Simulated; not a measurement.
# C with one C vacancy: an atom moving towards a vacancy, part 3 of 3

A grid of calculations on C with one C vacancy (15 atoms in the cell), to see where the energy is lowest and how it rises around there.

DFT PBE, scalar-relativistic, plane waves, PAW. Earlier steps stand in the parts before.

## 10. Point (0.250, −0.375 Å)

A COD entry behind a cell of this session may itself be a prediction, so a difference from it is no test against experiment.

The input, input.yaml:

```yaml
crystal:
  lattice:
    - [-1.2557909805, -2.1750937819, -4.180323699]
    - [-1.2557909805, -2.1750937819, 4.180323699]
    - [-2.5115819609, 4.3501875638, 0.0]
  atoms:
    - { symbol: C, position: [0.3019679266, 0.36469874, 0.6666666667] }
    - { symbol: C, position: [0.8019679266, 0.86469874, 0.1666666667] }
    - { symbol: C, position: [0.8019679266, 0.86469874, 0.6666666667] }
    - { symbol: C, position: [0.88530126, 0.4480320734, 0.8333333333] }
    - { symbol: C, position: [0.88530126, 0.4480320734, 0.3333333333] }
    - { symbol: C, position: [0.38530126, 0.9480320734, 0.8333333333] }
    - { symbol: C, position: [0.38530126, 0.9480320734, 0.3333333333] }
    - { symbol: C, position: [0.11469874, 0.5519679266, 0.1666666667] }
    - { symbol: C, position: [0.11469874, 0.5519679266, 0.6666666667] }
    - { symbol: C, position: [0.61469874, 0.0519679266, 0.1666666667] }
    - { symbol: C, position: [0.61469874, 0.0519679266, 0.6666666667] }
    - { symbol: C, position: [0.6980320734, 0.63530126, 0.8333333333] }
    - { symbol: C, position: [0.5924890076, 0.6039420405, 0.3634300471] }
    - { symbol: C, position: [0.1980320734, 0.13530126, 0.8333333333] }
    - { symbol: C, position: [0.1980320734, 0.13530126, 0.3333333333] }
basis:
  ecutwfc: 420
kpoints:
  mp_grid: { grid: [6, 6, 6] }
hamiltonian:
  xc: pbe
  pseudopotentials: { kind: paw, paw: { folder: soft_1 } }
scf:
  occupations: { method: gaussian, width: 0.05 }
output:
  forces: true
  stress: true
  eigenvalues: true
```

Launch:

```sh
$ dft run input.yaml --threads 4 --pin off --max-ram 8192MiB --backend cpu --events-out ev --progress --plain --runs-dir out
```

The program printed (excerpt; [...] marks lines left out):

```text
[...]
SCF converged after 8 iterations
Free energy (F): -3752.292626 eV
[...]
E sigma→0 (E₀):  -3752.291117 eV
Entropy (-TS):   -0.003019 eV (-0.201 meV/atom)
Fermi energy:    12.469850 eV
[...]
--- Forces (eV/Å), atoms counted from 1 ---
  atom   1  C     -0.84447433     0.38270634     0.38116793
  atom   2  C      0.42967080    -0.58736224     1.98545205
  atom   3  C     -3.04223960     2.80792265     2.23240314
[...]
  atom   5  C      0.85672470     0.73774111    -1.55548208
  atom   6  C     -0.30450513     0.17132430     0.77000968
  atom   7  C      0.26206428    -0.32473978     0.60364264
  atom   8  C     -1.45435524     0.33589752     3.50093294
[...]
--- Stress (GPa, compression-positive) ---
       -2.945635     -13.337624     -12.296251
      -13.337624     -11.433878      -9.713941
      -12.296251      -9.713937       0.663871
  P = ⅓ Tr σ = -4.5719 GPa (-45.719 kbar)
--- Band table (eV; the first three rows and the last of 112) ---
[...]
```

Run time: 5.3 s. Hardware: 4 threads of Intel Xeon 6975P-C (Granite Rapids), shared host; peak memory 0.66 GiB.

## 11. The run at (0.500, −0.375 Å)

input.yaml: that of step 10 with these lines changed.

```diff
@@ -18,3 +18,3 @@
     - { symbol: C, position: [0.6980320734, 0.63530126, 0.8333333333] }
-    - { symbol: C, position: [0.5924890076, 0.6039420405, 0.3634300471] }
+    - { symbol: C, position: [0.4934729709, 0.5362914105, 0.3217633805] }
     - { symbol: C, position: [0.1980320734, 0.13530126, 0.8333333333] }
@@ -34 +34,5 @@
   eigenvalues: true
+  write_density: true
+  write_potential: true
+  elf: true
+  volumetric_format: npy
```

Launch:

```sh
$ dft run input.yaml --threads 4 --pin off --max-ram 8192MiB --backend cpu --events-out ev --progress --plain --runs-dir out
```

The program printed (excerpt; [...] marks lines left out):

```text
Warning: RAYON_NUM_THREADS=4 ignored (pool sized by the plan → 4); use --threads N
[...]
[... 3 set-up lines as earlier in the session ...]
[...]
Crystal: 15 atoms, lattice volume = 91.347 Å³
Basis set: ecut = 420 eV, 1787 PW (Γ), exchange–correlation on 72×72×72 points (8 copies of the dense FFT grid, shifted against one another)
[...]
  atom   5  C      1.14410442    -0.02278397    -3.21521900
  atom   6  C     -0.22524074     0.23082028     0.57772851
  atom   7  C      0.06764540    -0.19943500     1.41065166
  atom   8  C     -2.82587939     0.33124579     2.13256294
[...]
--- Stress (GPa, compression-positive) ---
      -22.205687     -18.264212     -16.136983
      -18.264212      -6.230408      -7.795782
      -16.136984      -7.795778       1.604596
  P = ⅓ Tr σ = -8.9438 GPa (-89.438 kbar)
--- Band table (eV; the first three rows and the last of 112) ---
[...]
```

It took 9.6 s on 4 threads of Intel Xeon 6975P-C (Granite Rapids), shared host; peak memory 0.67 GiB.

## 12. The map

50 points were computed, 49 more follow by symmetry. Energies in eV, from the lowest computed point:

| shift of C13 across the path, along a normal (Å) ↓, path of C13 from its site (0) to the vacancy (1), 1.542 Å → | −0.125 | 0.000 | 0.125 | 0.250 | 0.375 | 0.500 | 0.625 | 0.750 | 0.875 | 1.000 | 1.125 |
| --- | --- | --- | --- | --- | --- | --- | --- | --- | --- | --- | --- |
| 0.500 | 3.28 | 2.95 | 3.09 | 3.64 | 4.30 | 4.74 | 4.86 | 4.96 | 5.63 | 7.44 | 10.15 |
| 0.375 | 2.09 | 1.98 | 2.34 | 3.05 | 3.79 | 4.18 | 4.06 | 3.65 | 3.42 | 3.77 | 4.70 |
| 0.250 | 1.04 | 1.14 | 1.73 | 2.62 | 3.45 | 3.81 | 3.54 | 2.84 | 2.09 | 1.70 | 1.78 |
| 0.125 | 0.28 | 0.57 | 1.33 | 2.35 | 3.25 | 3.61 | 3.27 | 2.40 | 1.41 | 0.67 | 0.40 |
| 0.000 | 0.00 | 0.37 | 1.19 | 2.27 | 3.19 | 3.55 | 3.19 | 2.27 | 1.19 | 0.37 | 0.00 |
| −0.125 | 0.40 | 0.67 | 1.41 | 2.40 | 3.27 | 3.61 | 3.25 | 2.35 | 1.33 | 0.57 | 0.28 |
| −0.250 | 1.78 | 1.70 | 2.09 | 2.84 | 3.54 | 3.81 | 3.45 | 2.62 | 1.73 | 1.14 | 1.04 |
| −0.375 | 4.70 | 3.77 | 3.42 | 3.65 | 4.06 | 4.18 | 3.79 | 3.05 | 2.34 | 1.98 | 2.09 |
| −0.500 | 10.15 | 7.44 | 5.63 | 4.96 | 4.86 | 4.74 | 4.30 | 3.64 | 3.09 | 2.95 | 3.28 |

The pressure (GPa) at each point:

| shift of C13 across the path, along a normal (Å) ↓, path of C13 from its site (0) to the vacancy (1), 1.542 Å → | −0.125 | 0.000 | 0.125 | 0.250 | 0.375 | 0.500 | 0.625 | 0.750 | 0.875 | 1.000 | 1.125 |
| --- | --- | --- | --- | --- | --- | --- | --- | --- | --- | --- | --- |
| 0.500 | 5.7 | 1.5 | −2.4 | −5.2 | −6.9 | −6.8 | −4.6 | 0.1 | 7.2 | 16.6 | 27.0 |
| 0.375 | 2.5 | −1.2 | −4.5 | −7.0 | −8.6 | −8.9 | −7.6 | −4.6 | −0.1 | 5.6 | 11.6 |
| 0.250 | −0.5 | −3.5 | −6.2 | −8.4 | −10.0 | −10.5 | −9.6 | −7.6 | −4.7 | −1.1 | 2.7 |
| 0.125 | −2.6 | −5.2 | −7.5 | −9.4 | −10.9 | −11.5 | −10.8 | −9.2 | −7.1 | −4.6 | −1.9 |
| 0.000 | −3.3 | −5.7 | −7.9 | −9.7 | −11.2 | −11.8 | −11.2 | −9.7 | −7.9 | −5.7 | −3.3 |
| −0.125 | −1.9 | −4.6 | −7.1 | −9.2 | −10.8 | −11.5 | −10.9 | −9.4 | −7.5 | −5.2 | −2.6 |
| −0.250 | 2.7 | −1.1 | −4.7 | −7.6 | −9.6 | −10.5 | −10.0 | −8.4 | −6.2 | −3.5 | −0.5 |
| −0.375 | 11.6 | 5.6 | −0.1 | −4.6 | −7.6 | −8.9 | −8.6 | −7.0 | −4.5 | −1.2 | 2.5 |
| −0.500 | 27.0 | 16.6 | 7.2 | 0.1 | −4.6 | −6.8 | −6.9 | −5.2 | −2.4 | 1.5 | 5.7 |

## 13. What came out

This closing draws on all 3 parts.

```
              quantity                                                                              value
          lowest point                                          (−0.125, 0.000 Å) [nearest 3 C at 1.50 Å]
highest computed point                                      (−0.125, −0.500 Å), 10.15 eV above the lowest
        pressure (GPa)  −11.8 at (0.500, 0.000 Å) to 27.0 at (−0.125, −0.500 Å); −3.3 at the lowest point
   time for all points                                                  6.3 min on 4 threads, shared host
```

In words: The lowest computed point is at (−0.125, 0.000 Å) [nearest 3 C at 1.50 Å]. It lies at the edge of the scanned range, so the true minimum may lie outside. The highest computed point, (−0.125, −0.500 Å) [nearest 1 C at 1.01 Å], lies 10.15 eV above the lowest. On the straight path the highest point lies 3.19 eV above the atom's own site. The host is rigid, so neighbours can't give way, and a relaxed barrier would differ. Where forces pass 15 eV/Å atoms stand far too close, the PAW spheres overlap strongly and those numbers are rough.
